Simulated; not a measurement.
# CoO: how settings move the results, part 3 of 4

This session on CoO sets out to test the mixing preconditioner, then sweep the SCF method.

DFT PBEsol, scalar-relativistic, plane waves, PAW.

### 6 Mixing preconditioner: resta

Input file input.yaml:

```yaml
crystal:
  lattice:
    - [-1.5080001529, 1.5080001529, 2.1072499549]
    - [1.5080001529, -1.5080001529, 2.1072499549]
    - [1.5080001529, 1.5080001529, -2.1072499549]
  atoms:
    - { symbol: Co, position: [0.0, 0.0, 0.0], spin: 2.74 }
    - { symbol: O, position: [0.5, 0.5, 0.0], spin: 0.38 }
basis:
  ecutwfc: 420
kpoints:
  mp_grid: { grid: [20, 20, 20] }
hamiltonian:
  xc: pbesol
scf:
  occupations: { method: gaussian, width: 0.1 }
  mixing: { preconditioner: resta, eps_inf: 10 }
  max_iter: 120
  lower_state_search: "off"
  initial_density: { chi_scale: 0, normalization: atom }
output:
  forces: true
  stress: true
  eigenvalues: true
  populations: true
magnetization:
  spin_polarized: true
```

Command:

```console
$ dft run input.yaml --threads 1 --pin off --max-ram 2560MiB --backend cpu --events-out ev --progress --plain --runs-dir out
```

The program printed:

```text
Warning: RAYON_NUM_THREADS=1 ignored (pool sized by the plan → 1); use --threads N
Engine: dft, x86_64-unknown-linux-gnu
Pseudopotentials: kind: paw
Pseudopotential: Co, paw, valence charge 17, recommended cutoff 420 eV (normal), Co.paw
Pseudopotential: O, paw, valence charge 6, recommended cutoff 420 eV (normal), O.paw
Functional definition: PBEsol
  exchange = pbesol_x
  correlation = pbesol_c
Crystal: 2 atoms, lattice volume = 19.168 Å³
Basis set: ecut = 420 eV, 339 PW (Γ), exchange–correlation on 48×48×48 points (8 copies of the dense FFT grid, shifted against one another)
Bands: 18, of which v1, the nominal top of the filled ones, is band 12 counted from 1 (11 counted from 0)
Symmetry: 16 space group operations
Space group: I4/mmm (ITA 139), of the structure as read, at distance tolerance 2.7e-5 Å
Magnetic group: BNS 139.531 (UNI 1191), of the structure as read, at distance tolerance 2.7e-5 Å
k-points: 641 of 8000
Non-local potential: Co, projectors of the file, l = 0: 3, l = 1: 2, l = 2: 3, l = 3: 1
Non-local potential: O, projectors of the file, l = 0: 2, l = 1: 2, l = 2: 1
PAW form: soft (Blöchl's): semilocal exchange-correlation on the pseudo side does not see the compensation charge
PAW frozen core: Co, regenerated for the run's functional, and the local potential with it (the file was generated under x = pbe(κ = 0.804, μ = 0.2195149727645171), c = pbe(β = 0.06672455060314922))
PAW frozen core: O, regenerated for the run's functional, and the local potential with it (the file was generated under x = pbe(κ = 0.804, μ = 0.2195149727645171), c = pbe(β = 0.06672455060314922))
PAW one-centre angular grid: Co, 590 points (default); XC on 64 Gauss nodes
PAW one-centre angular grid: O, 110 points (default); XC on 64 Gauss nodes
Initial density: superposition of atomic densities (neutral atoms: chi_scale 0, normalization atom)
Starting moments: Σ|m| = 3.12 μB on 2 of 2 sites
Initial wavefunctions: pseudopotential atomic-orbital guess
Functional: x = pbesol(κ = 0.804, μ = 0.12345679012345678), c = pbesol(β = 0.046)
spin=Collinear: Resta preconditioning applied to the charge; magnetization (m = ρ↑ − ρ↓) channel mixes plain (no charge-response kernel on spin).
SCF iter   1: F=—  HF=-5652.578799 eV  |F-HF|=—  |Δ(HF+E_count)|=         —  Δρ=8.42e-2 (↑6.29e-2 ↓8.42e-2)  dr2=2.31e0  dr2_m=4.28e-1  M=3.000 μB ∫|m|=3.002 μB  β_m=0.30  ethr=3.10e-3  ⟨swp⟩=4.4  Hψ=92712  notcnv=0
SCF iter   2: F=—  HF=-5652.248387 eV  |F-HF|=—  |Δ(HF+E_count)|=   3.30e-1  Δρ=4.13e-2 (↑3.91e-2 ↓4.13e-2)  dr2=4.79e-1  dr2_m=1.59e-1  M=2.996 μB ∫|m|=2.998 μB  β_m=0.30  ethr=3.10e-3  ⟨swp⟩=2.0  Hψ=39375  notcnv=0  defer=1436
SCF iter   3: F=—  HF=-5652.196621 eV  |F-HF|=—  |Δ(HF+E_count)|=   5.18e-2  Δρ=2.52e-2 (↑1.77e-2 ↓2.52e-2)  dr2=6.79e-2  dr2_m=4.17e-2  M=2.922 μB ∫|m|=2.926 μB  β_m=0.30  ethr=2.08e-3  ⟨swp⟩=2.5  Hψ=36741  notcnv=0  defer=1464
SCF iter   4: F=—  HF=-5652.221920 eV  |F-HF|=—  |Δ(HF+E_count)|=   2.53e-2  Δρ=1.85e-2 (↑1.05e-2 ↓1.85e-2)  dr2=1.94e-2  dr2_m=3.22e-2  M=2.954 μB ∫|m|=2.960 μB  β_m=0.30  ethr=2.95e-4  ⟨swp⟩=2.1  Hψ=41930  notcnv=0  defer=1519
SCF iter   5: F=—  HF=-5652.246417 eV  |F-HF|=—  |Δ(HF+E_count)|=   2.45e-2  Δρ=1.63e-2 (↑9.64e-3 ↓1.63e-2)  dr2=5.81e-2  dr2_m=1.54e-2  M=2.863 μB ∫|m|=2.871 μB  β_m=0.30  ethr=8.45e-5  ⟨swp⟩=2.1  Hψ=38225  notcnv=0  defer=1519
SCF iter   6: F=—  HF=-5652.247541 eV  |F-HF|=—  |Δ(HF+E_count)|=   1.12e-3  Δρ=8.64e-3 (↑8.08e-3 ↓8.64e-3)  dr2=6.48e-4  dr2_m=1.20e-2  M=2.935 μB ∫|m|=2.944 μB  β_m=1.00  ethr=8.45e-5  ⟨swp⟩=2.3  Hψ=41907  notcnv=0  defer=1530
SCF iter   7: F=—  HF=-5652.252818 eV  |F-HF|=—  |Δ(HF+E_count)|=   5.28e-3  Δρ=1.88e-3 (↑8.03e-4 ↓1.88e-3)  dr2=5.49e-4  dr2_m=1.84e-4  M=2.929 μB ∫|m|=2.943 μB  β_m=0.30  ethr=2.82e-6  ⟨swp⟩=2.0  Hψ=38217  notcnv=0  defer=1530
SCF iter   8: F=—  HF=-5652.257056 eV  |F-HF|=—  |Δ(HF+E_count)|=   4.24e-3  Δρ=1.52e-3 (↑1.14e-3 ↓1.52e-3)  dr2=1.77e-5  dr2_m=3.01e-4  M=2.938 μB ∫|m|=2.953 μB  β_m=1.00  ethr=2.39e-6  ⟨swp⟩=2.0  Hψ=30861  notcnv=0  defer=1530
SCF iter   9: F=—  HF=-5652.258962 eV  |F-HF|=—  |Δ(HF+E_count)|=   1.91e-3  Δρ=1.43e-3 (↑7.14e-4 ↓1.43e-3)  dr2=2.60e-4  dr2_m=1.48e-4  M=2.946 μB ∫|m|=2.962 μB  β_m=1.00  ethr=7.72e-8  ⟨swp⟩=2.0  Hψ=36546  notcnv=0  defer=1530
SCF iter  10: F=—  HF=-5652.260174 eV  |F-HF|=—  |Δ(HF+E_count)|=   1.21e-3  Δρ=9.11e-4 (↑5.36e-4 ↓9.11e-4)  dr2=2.55e-4  dr2_m=2.60e-5  M=2.950 μB ∫|m|=2.966 μB  β_m=1.00  ethr=7.72e-8  ⟨swp⟩=2.0  Hψ=36558  notcnv=0  defer=1530
SCF iter  11: F=—  HF=-5652.261017 eV  |F-HF|=—  |Δ(HF+E_count)|=   8.43e-4  Δρ=8.21e-4 (↑5.54e-4 ↓8.21e-4)  dr2=2.53e-4  dr2_m=1.20e-5  M=2.952 μB ∫|m|=2.968 μB  β_m=0.30  ethr=7.72e-8  ⟨swp⟩=2.0  Hψ=36224  notcnv=0  defer=1530
Mixer restart at iter 11: flushing history
spin-set hold released at iteration 11 (site moments contracting): the magnetisation degrees of freedom join the quasi-Newton model from the next iteration; the mixer history was flushed
SCF iter  12: F=—  HF=-5652.261524 eV  |F-HF|=—  |Δ(HF+E_count)|=   5.07e-4  Δρ=4.21e-4 (↑2.77e-4 ↓4.21e-4)  dr2=3.09e-5  dr2_m=4.33e-6  M=2.951 μB ∫|m|=2.967 μB  β_m=0.56  ethr=7.72e-8  ⟨swp⟩=2.0  Hψ=36720  notcnv=0  defer=1530
SCF iter  13: F=—  HF=-5652.262106 eV  |F-HF|=—  |Δ(HF+E_count)|=   5.82e-4  Δρ=1.14e-3 (↑4.16e-4 ↓1.14e-3)  dr2=2.08e-4  dr2_m=6.67e-5  M=2.956 μB ∫|m|=2.973 μB  β_m=0.49  ethr=7.72e-8  ⟨swp⟩=2.0  Hψ=36887  notcnv=0  defer=1530
SCF iter  14: F=—  HF=-5652.262109 eV  |F-HF|=—  |Δ(HF+E_count)|=   2.86e-6  Δρ=2.83e-4 (↑2.15e-4 ↓2.83e-4)  dr2=2.50e-6  dr2_m=9.65e-6  M=2.955 μB ∫|m|=2.971 μB  β_m=0.75  ethr=7.72e-8  ⟨swp⟩=2.0  Hψ=36058  notcnv=0  defer=1530
SCF iter  15: F=—  HF=-5652.262115 eV  |F-HF|=—  |Δ(HF+E_count)|=   6.42e-6  Δρ=6.05e-5 (↑1.99e-5 ↓6.05e-5)  dr2=5.03e-7  dr2_m=9.00e-8  M=2.955 μB ∫|m|=2.972 μB  β_m=0.71  ethr=1.08e-8  ⟨swp⟩=2.0  Hψ=36482  notcnv=0  defer=1530
iter 16 met the thresholds in force, and the SCF goes on: an eigenvalue changes by 1.42 meV, over its tolerance of 0.50 meV (output.eigenvalues, Limitations)
SCF iter  16: F=-5652.262115 eV  HF=-5652.262115 eV  |F-HF|=5.87e-8  |Δ(HF+E_count)|=   1.87e-7  Δρ=1.92e-5 (↑1.92e-5 ↓1.70e-5)  dr2=7.99e-8  dr2_m=1.69e-8  M=2.955 μB ∫|m|=2.972 μB  β_m=0.73  ethr=4.35e-10  ⟨swp⟩=7.4  Hψ=99522  notcnv=0
SCF iter  17: F=-5652.262115 eV  HF=-5652.262115 eV  |F-HF|=4.47e-10  |Δ(HF+E_count)|=   9.42e-9  Δρ=7.08e-6 (↑2.74e-6 ↓7.08e-6)  dr2=5.14e-9  dr2_m=2.32e-9  M=2.955 μB ∫|m|=2.972 μB  ethr=3.48e-10  ⟨swp⟩=1.7  Hψ=66923  notcnv=0
SCF 1 converged in 17 iterations: F = -5652.262115 eV  dr2 = 5.14e-9
SCF converged after 17 iterations
an eigenvalue changed by more than its tolerance at an iteration that met the thresholds in force, so the SCF went on 1 time: the last check found none over its tolerance
Magnetization: 2.9554 μB (12.9777 up, 10.0223 down)
Absolute magnetization: 2.9721 μB (∫|ρ↑−ρ↓|, with the PAW one-centre terms)
Spin contamination: 0.0075 ħ² per cell (⟨S²⟩ above its minimum at these occupations)
Per-site moments (μB) at R_I (Å): [(2.4914048363362737, 0.8692406063962499), (0.3409242449047027, 0.8692406063962499)]
Free energy (F): -5652.262115 eV
Harris-Foulkes:  -5652.262115 eV  (|F-HF|=4.47e-10)
Internal energy: -5652.242836 eV  (E = F + TS)
E sigma→0 (E₀):  -5652.252476 eV
Entropy (-TS):   -0.019279 eV (-9.639 meV/atom)
Fermi energy:    13.972806 eV
--- Per-component energies (eV) ---
  E_band       = -303.913929
  E_kinetic    = 616.815374
  E_local      = -3419.522054  (includes V_loc(G=0)·N_el)
  E_nonlocal   = 515.683933
  E_hartree    = 1400.956458
  E_xc         = -226.205415
  E_vxc        = -292.216450  (∫ρ·V_xc dr)
  E_paw        = -1638.207142  (= ΣΔE_a)
  E_vpaw       = -526.588840  (= ΣTr[D̂ρ^β])
  E_aug_tail   = 0.002443  (compensation charges beyond the density's cutoff)
  E_ewald      = -2901.990140
  E_core_change = 0.223707  (= ΣΔE_core)
  E_smearing   = -0.019279  (= −TS)
  E_closure    = -0.000000  (closes the sum)
  Σ components = -5652.262115   (vs F -5652.262115, Δ=0.00e0)
--- Forces (eV/Å), atoms counted from 1 ---
  atom   1  Co     0.00000000     0.00000000     0.00000000
  atom   2  O     -0.00000000    -0.00000000     0.00000000
  max |Σ_I F_I| component: 3.94e-31 eV/Å
--- Stress (GPa, compression-positive) ---
       -9.223807       0.000000       0.000000
        0.000000      -9.223807       0.000000
       -0.000000      -0.000000      -8.872148
  P = ⅓ Tr σ = -9.1066 GPa (-91.066 kbar)
--- Band table (eV; the first three rows and the last of 1282) ---
  k-point 0 ↑: bands = ["-82.6726", "-46.1077", "-46.0525", "-46.0525", "-6.3992", "10.6281", "10.6406", "10.6433", "10.6658", "10.6658", "10.7426", "10.7426", "10.8398", "14.7612", "30.4273", "31.7965", "31.7965", "31.8343"]
  k-point 1 ↑: bands = ["-82.6726", "-46.1081", "-46.0534", "-46.0529", "-6.3637", "9.8516", "10.3606", "10.4210", "10.6511", "10.7202", "11.0166", "11.0910", "11.2874", "15.0192", "29.7213", "31.4875", "31.5029", "32.6853"]
  k-point 2 ↑: bands = ["-82.6722", "-46.1092", "-46.0561", "-46.0539", "-6.2608", "9.0091", "10.0712", "10.1341", "10.6555", "10.6758", "11.3224", "11.3937", "11.6986", "15.7131", "28.7547", "30.8214", "30.9065", "31.8821"]
  k-point 640 ↓: bands = ["-79.6311", "-43.1579", "-43.1092", "-43.1092", "-4.4498", "7.3538", "9.9540", "9.9540", "11.6454", "14.1340", "14.1340", "14.3506", "14.8082", "20.4601", "24.1597", "26.0306", "30.0421", "30.0421"]
--- Löwdin populations: 2 sites ---
  site symbol       q [e]    m [muB]
     0     Co     15.9203     2.5322
     1      O      6.9509     0.4296
  spilling = 0.005597 (of n_electrons = 23.000000)
```

It took 1.7 min on 1 thread of Intel Xeon at 2.50GHz (Skylake/Cascade Lake), shared host; peak memory 0.61 GiB.

This run gives -2826.1262 eV/atom at zero smearing, pressure -9.11 GPa and no gap on the mesh. Site moments in spheres: Co +2.49, O +0.34 μB; cell moment 2.96 μB.

### 7 Summary: the mixing preconditioner

Each run starts from the atoms' densities, without the program's better default start.

```csv
mixing preconditioner,converged,SCF cycles,energy above the lowest (meV/atom),CPU time
kerker,yes,17,0.00,2.1 min
kerker-dos,yes,23,0.00,2 min
local-kerker,yes,14,0.00,77 s
resta,yes,17,0.00,1.7 min
```

The times were taken beside other jobs on the same host; read them as orders of magnitude.

Residual dr2 (eV) at cycles 1, 3, 5 and 9:

| mixing preconditioner | 1 | 3 | 5 | 9 |
| --- | --- | --- | --- | --- |
| kerker | 2.3e+00 | 7.2e-02 | 1.5e-02 | 6.0e-05 |
| kerker-dos | 2.3e+00 | 1.4e-01 | 3.9e-01 | 2.1e-03 |
| local-kerker | 2.3e+00 | 5.5e-02 | 1.1e-02 | 7.4e-05 |
| resta | 2.3e+00 | 6.8e-02 | 5.8e-02 | 2.6e-04 |

### 8 SCF method: broyden

input.yaml: that of step 6 with these lines changed.

```diff
@@ -16,3 +16,3 @@
   occupations: { method: gaussian, width: 0.1 }
-  mixing: { preconditioner: resta, eps_inf: 10 }
+  mixing: { algorithm: broyden }
   max_iter: 120
```

Command:

```console
$ dft run input.yaml --threads 1 --pin off --max-ram 2560MiB --backend cpu --events-out ev --progress --plain --runs-dir out
```

The program printed:

```text
Warning: RAYON_NUM_THREADS=1 ignored (pool sized by the plan → 1); use --threads N
[... 7 set-up lines as earlier in the session ...]
Crystal: 2 atoms, lattice volume = 19.168 Å³
Basis set: ecut = 420 eV, 339 PW (Γ), exchange–correlation on 48×48×48 points (8 copies of the dense FFT grid, shifted against one another)
Bands: 18, of which v1, the nominal top of the filled ones, is band 12 counted from 1 (11 counted from 0)
[... 2 set-up lines as earlier in the session ...]
Magnetic group: BNS 139.531 (UNI 1191), of the structure as read, at distance tolerance 2.7e-5 Å
k-points: 641 of 8000
[... 8 set-up lines as earlier in the session ...]
Starting moments: Σ|m| = 3.12 μB on 2 of 2 sites
[... 2 set-up lines as earlier in the session ...]
SCF iter   1: F=—  HF=-5652.578799 eV  |F-HF|=—  |Δ(HF+E_count)|=         —  Δρ=8.42e-2 (↑6.29e-2 ↓8.42e-2)  dr2=2.31e0  dr2_m=4.28e-1  M=3.000 μB ∫|m|=3.002 μB  β_m=0.30  ethr=3.10e-3  ⟨swp⟩=4.4  Hψ=92712  notcnv=0
preconditioner: auto → none  [metal: Δε(μ)=0.000 eV  Ē_g=15.693 eV  σ=0.100 eV  W_gap=0.00  n_scr=8 (ndim 8)  ℏωp=32.8 eV  f_vac=0.000  D(μ)=4.08/eV (n_scr^D=64)  sad-step TF]
SCF iter   2: F=—  HF=-5652.272983 eV  |F-HF|=—  |Δ(HF+E_count)|=   3.06e-1  Δρ=4.44e-2 (↑4.00e-2 ↓4.44e-2)  dr2=5.89e-1  dr2_m=1.69e-1  M=2.999 μB ∫|m|=3.002 μB  β_m=0.30  ethr=3.10e-3  ⟨swp⟩=2.0  Hψ=39365  notcnv=0  defer=1419  κ⁻¹=1.0e0(r=1)
SCF iter   3: F=—  HF=-5652.193472 eV  |F-HF|=—  |Δ(HF+E_count)|=   7.95e-2  Δρ=2.48e-2 (↑1.61e-2 ↓2.48e-2)  dr2=5.04e-2  dr2_m=4.29e-2  M=2.929 μB ∫|m|=2.933 μB  β_m=0.30  ethr=2.56e-3  ⟨swp⟩=2.4  Hψ=36599  notcnv=0  defer=1439  κ⁻¹=2.2e-2(r=2)
SCF iter   4: F=—  HF=-5652.219322 eV  |F-HF|=—  |Δ(HF+E_count)|=   2.59e-2  Δρ=1.69e-2 (↑9.83e-3 ↓1.69e-2)  dr2=1.05e-2  dr2_m=2.65e-2  M=2.939 μB ∫|m|=2.945 μB  β_m=0.30  ethr=2.19e-4  ⟨swp⟩=2.0  Hψ=35980  notcnv=0  defer=1460  κ⁻¹=3.3e-3(r=3)
SCF iter   5: F=—  HF=-5652.238626 eV  |F-HF|=—  |Δ(HF+E_count)|=   1.93e-2  Δρ=9.66e-3 (↑8.21e-3 ↓9.66e-3)  dr2=5.21e-3  dr2_m=1.27e-2  M=2.915 μB ∫|m|=2.922 μB  β_m=0.30  ethr=4.55e-5  ⟨swp⟩=2.5  Hψ=32327  notcnv=0  defer=1460  κ⁻¹=9.6e-5(r=4)
SCF iter   6: F=—  HF=-5652.247856 eV  |F-HF|=—  |Δ(HF+E_count)|=   9.23e-3  Δρ=8.01e-3 (↑6.48e-3 ↓8.01e-3)  dr2=2.46e-4  dr2_m=8.98e-3  M=2.934 μB ∫|m|=2.943 μB  β_m=1.00  ethr=2.26e-5  ⟨swp⟩=1.2  Hψ=23920  notcnv=0  defer=1460  κ⁻¹=1.1e-5(r=5)
SCF iter   7: F=—  HF=-5652.254136 eV  |F-HF|=—  |Δ(HF+E_count)|=   6.28e-3  Δρ=2.14e-3 (↑1.48e-3 ↓2.14e-3)  dr2=1.53e-4  dr2_m=3.67e-4  M=2.938 μB ∫|m|=2.953 μB  β_m=1.00  ethr=1.07e-6  ⟨swp⟩=2.0  Hψ=36678  notcnv=0  defer=1460  κ⁻¹=3.0e-6(r=6)
SCF iter   8: F=—  HF=-5652.257279 eV  |F-HF|=—  |Δ(HF+E_count)|=   3.14e-3  Δρ=9.35e-4 (↑7.97e-4 ↓9.35e-4)  dr2=8.34e-5  dr2_m=1.12e-4  M=2.945 μB ∫|m|=2.961 μB  β_m=1.00  ethr=6.64e-7  ⟨swp⟩=2.0  Hψ=36437  notcnv=0  defer=1464  κ⁻¹=1.7e-8(r=7)
SCF iter   9: F=—  HF=-5652.259235 eV  |F-HF|=—  |Δ(HF+E_count)|=   1.96e-3  Δρ=7.97e-4 (↑4.58e-4 ↓7.97e-4)  dr2=1.57e-4  dr2_m=3.46e-5  M=2.949 μB ∫|m|=2.966 μB  β_m=1.20  ethr=3.62e-7  ⟨swp⟩=2.2  Hψ=33348  notcnv=0  defer=1464
Mixer restart at iter 9: flushing history
spin-set hold released at iteration 9 (site moments contracting): the magnetisation degrees of freedom join the quasi-Newton model from the next iteration; the mixer history was flushed
SCF iter  10: F=—  HF=-5652.260408 eV  |F-HF|=—  |Δ(HF+E_count)|=   1.17e-3  Δρ=6.77e-4 (↑2.40e-4 ↓6.77e-4)  dr2=3.40e-5  dr2_m=2.46e-5  M=2.947 μB ∫|m|=2.964 μB  β_m=1.20  ethr=3.62e-7  ⟨swp⟩=2.0  Hψ=33683  notcnv=0  defer=1466  κ⁻¹=1.0e0(r=1)
SCF iter  11: F=—  HF=-5652.261019 eV  |F-HF|=—  |Δ(HF+E_count)|=   6.10e-4  Δρ=4.09e-4 (↑2.22e-4 ↓4.09e-4)  dr2=1.58e-5  dr2_m=8.81e-6  M=2.950 μB ∫|m|=2.966 μB  β_m=1.20  ethr=1.48e-7  ⟨swp⟩=2.4  Hψ=35020  notcnv=0  defer=1474  κ⁻¹=1.2e-2(r=2)
SCF iter  12: F=—  HF=-5652.261397 eV  |F-HF|=—  |Δ(HF+E_count)|=   3.78e-4  Δρ=3.95e-4 (↑2.20e-4 ↓3.95e-4)  dr2=1.62e-5  dr2_m=7.52e-6  M=2.951 μB ∫|m|=2.967 μB  β_m=1.20  ethr=6.88e-8  ⟨swp⟩=2.1  Hψ=34489  notcnv=0  defer=1474  κ⁻¹=2.7e-4(r=3)
SCF iter  13: F=—  HF=-5652.262049 eV  |F-HF|=—  |Δ(HF+E_count)|=   6.52e-4  Δρ=1.95e-4 (↑1.62e-4 ↓1.95e-4)  dr2=4.30e-6  dr2_m=7.33e-7  M=2.953 μB ∫|m|=2.970 μB  β_m=1.20  ethr=6.88e-8  ⟨swp⟩=2.0  Hψ=36778  notcnv=0  defer=1474  κ⁻¹=1.4e-4(r=4)
SCF iter  14: F=—  HF=-5652.262099 eV  |F-HF|=—  |Δ(HF+E_count)|=   4.96e-5  Δρ=2.94e-5 (↑2.90e-5 ↓2.94e-5)  dr2=1.76e-7  dr2_m=2.23e-8  M=2.956 μB ∫|m|=2.972 μB  β_m=1.20  ethr=1.87e-8  ⟨swp⟩=2.0  Hψ=37989  notcnv=0  defer=1479  κ⁻¹=2.5e-5(r=5)
SCF iter  15: F=—  HF=-5652.262105 eV  |F-HF|=—  |Δ(HF+E_count)|=   6.70e-6  Δρ=2.56e-5 (↑1.53e-5 ↓2.56e-5)  dr2=8.69e-8  dr2_m=3.08e-8  M=2.956 μB ∫|m|=2.972 μB  β_m=1.20  ethr=4.35e-10  ⟨swp⟩=8.7  Hψ=96122  notcnv=0  κ⁻¹=2.3e-5(r=6)
SCF iter  16: F=—  HF=-5652.262110 eV  |F-HF|=—  |Δ(HF+E_count)|=   5.00e-6  Δρ=2.20e-5 (↑1.06e-5 ↓2.20e-5)  dr2=6.02e-8  dr2_m=1.50e-8  M=2.956 μB ∫|m|=2.972 μB  β_m=1.20  ethr=3.78e-10  ⟨swp⟩=4.5  Hψ=77538  notcnv=0  κ⁻¹=9.5e-6(r=7)
SCF iter  17: F=—  HF=-5652.262113 eV  |F-HF|=—  |Δ(HF+E_count)|=   3.15e-6  Δρ=1.49e-5 (↑8.42e-6 ↓1.49e-5)  dr2=2.58e-8  dr2_m=3.37e-9  M=2.955 μB ∫|m|=2.972 μB  β_m=1.20  ethr=2.62e-10  ⟨swp⟩=5.0  Hψ=87709  notcnv=0  κ⁻¹=1.3e-6(r=8)
SCF iter  18: F=—  HF=-5652.262115 eV  |F-HF|=—  |Δ(HF+E_count)|=   1.43e-6  Δρ=5.54e-6 (↑2.85e-6 ↓5.54e-6)  dr2=3.85e-9  dr2_m=1.42e-9  M=2.955 μB ∫|m|=2.972 μB  β_m=1.20  ethr=1.12e-10  ⟨swp⟩=5.0  Hψ=97184  notcnv=0  κ⁻¹=1.7e-6(r=8)
SCF iter  19: F=-5652.262115 eV  HF=-5652.262115 eV  |F-HF|=7.92e-8  |Δ(HF+E_count)|=   1.28e-7  Δρ=2.28e-6 (↑9.59e-7 ↓2.28e-6)  dr2=8.14e-10  dr2_m=3.47e-10  M=2.955 μB ∫|m|=2.972 μB  ethr=1.67e-11  ⟨swp⟩=3.0  Hψ=57465  notcnv=0
SCF 1 converged in 19 iterations: F = -5652.262115 eV  dr2 = 8.14e-10
this state was not tested for a lower state beside it, because the mixer in use, unlike msr1, does not test its closes by its own steps (another_mixer; see scf.mixing.algorithm and scf.lower_state_search)
SCF converged after 19 iterations
Magnetization: 2.9554 μB (12.9777 up, 10.0223 down)
Absolute magnetization: 2.9721 μB (∫|ρ↑−ρ↓|, with the PAW one-centre terms)
Spin contamination: 0.0075 ħ² per cell (⟨S²⟩ above its minimum at these occupations)
Per-site moments (μB) at R_I (Å): [(2.4914004858094967, 0.8692406063962499), (0.34093247935949883, 0.8692406063962499)]
Free energy (F): -5652.262115 eV
Harris-Foulkes:  -5652.262115 eV  (|F-HF|=7.92e-8)
Internal energy: -5652.242837 eV  (E = F + TS)
E sigma→0 (E₀):  -5652.252476 eV
Entropy (-TS):   -0.019278 eV (-9.639 meV/atom)
Fermi energy:    13.972934 eV
--- Per-component energies (eV) ---
  E_band       = -303.912973
  E_kinetic    = 616.815682
  E_local      = -3419.520110  (includes V_loc(G=0)·N_el)
  E_nonlocal   = 515.683012
  E_hartree    = 1400.954693
  E_xc         = -226.205511
  E_vxc        = -292.216576  (∫ρ·V_xc dr)
  E_paw        = -1638.206613  (= ΣΔE_a)
  E_vpaw       = -526.588089  (= ΣTr[D̂ρ^β])
  E_aug_tail   = 0.002443  (compensation charges beyond the density's cutoff)
  E_ewald      = -2901.990140
  E_core_change = 0.223707  (= ΣΔE_core)
  E_smearing   = -0.019278  (= −TS)
  E_closure    = -0.000000  (closes the sum)
  Σ components = -5652.262115   (vs F -5652.262115, Δ=0.00e0)
--- Forces (eV/Å), atoms counted from 1 ---
  atom   1  Co    -0.00000000     0.00000000     0.00000000
  atom   2  O     -0.00000000    -0.00000000     0.00000000
  max |Σ_I F_I| component: 3.16e-30 eV/Å
--- Stress (GPa, compression-positive) ---
       -9.223663       0.000000       0.000000
        0.000000      -9.223663       0.000000
        0.000000      -0.000000      -8.872082
  P = ⅓ Tr σ = -9.1065 GPa (-91.065 kbar)
--- Band table (eV; the first three rows and the last of 1282) ---
  k-point 0 ↑: bands = ["-82.6727", "-46.1076", "-46.0524", "-46.0524", "-6.3994", "10.6280", "10.6408", "10.6436", "10.6657", "10.6657", "10.7426", "10.7426", "10.8398", "14.7611", "30.4273", "31.7965", "31.7965", "31.8343"]
  k-point 1 ↑: bands = ["-82.6726", "-46.1080", "-46.0534", "-46.0528", "-6.3638", "9.8517", "10.3606", "10.4209", "10.6514", "10.7202", "11.0165", "11.0910", "11.2875", "15.0192", "29.7213", "31.4875", "31.5029", "32.6853"]
  k-point 2 ↑: bands = ["-82.6723", "-46.1091", "-46.0560", "-46.0538", "-6.2610", "9.0092", "10.0712", "10.1340", "10.6555", "10.6761", "11.3224", "11.3937", "11.6987", "15.7131", "28.7547", "30.8214", "30.9065", "31.8821"]
  k-point 640 ↓: bands = ["-79.6309", "-43.1579", "-43.1092", "-43.1092", "-4.4499", "7.3537", "9.9540", "9.9540", "11.6455", "14.1341", "14.1341", "14.3505", "14.8080", "20.4602", "24.1597", "26.0307", "30.0420", "30.0420"]
--- Löwdin populations: 2 sites ---
  site symbol       q [e]    m [muB]
     0     Co     15.9203     2.5322
     1      O      6.9509     0.4296
  spilling = 0.005597 (of n_electrons = 23.000000)
```

Wall time 1.9 min (1 thread of Intel Xeon at 2.50GHz (Skylake/Cascade Lake), shared host); peak memory 0.61 GiB.

Read-out: -2826.1262 eV/atom at zero smearing, pressure -9.11 GPa and no gap on the mesh. Site moments in spheres: Co +2.49, O +0.34 μB; cell moment 2.96 μB. The log warns that the state wasn't tested for a lower one.

[end of part 3 of 4]
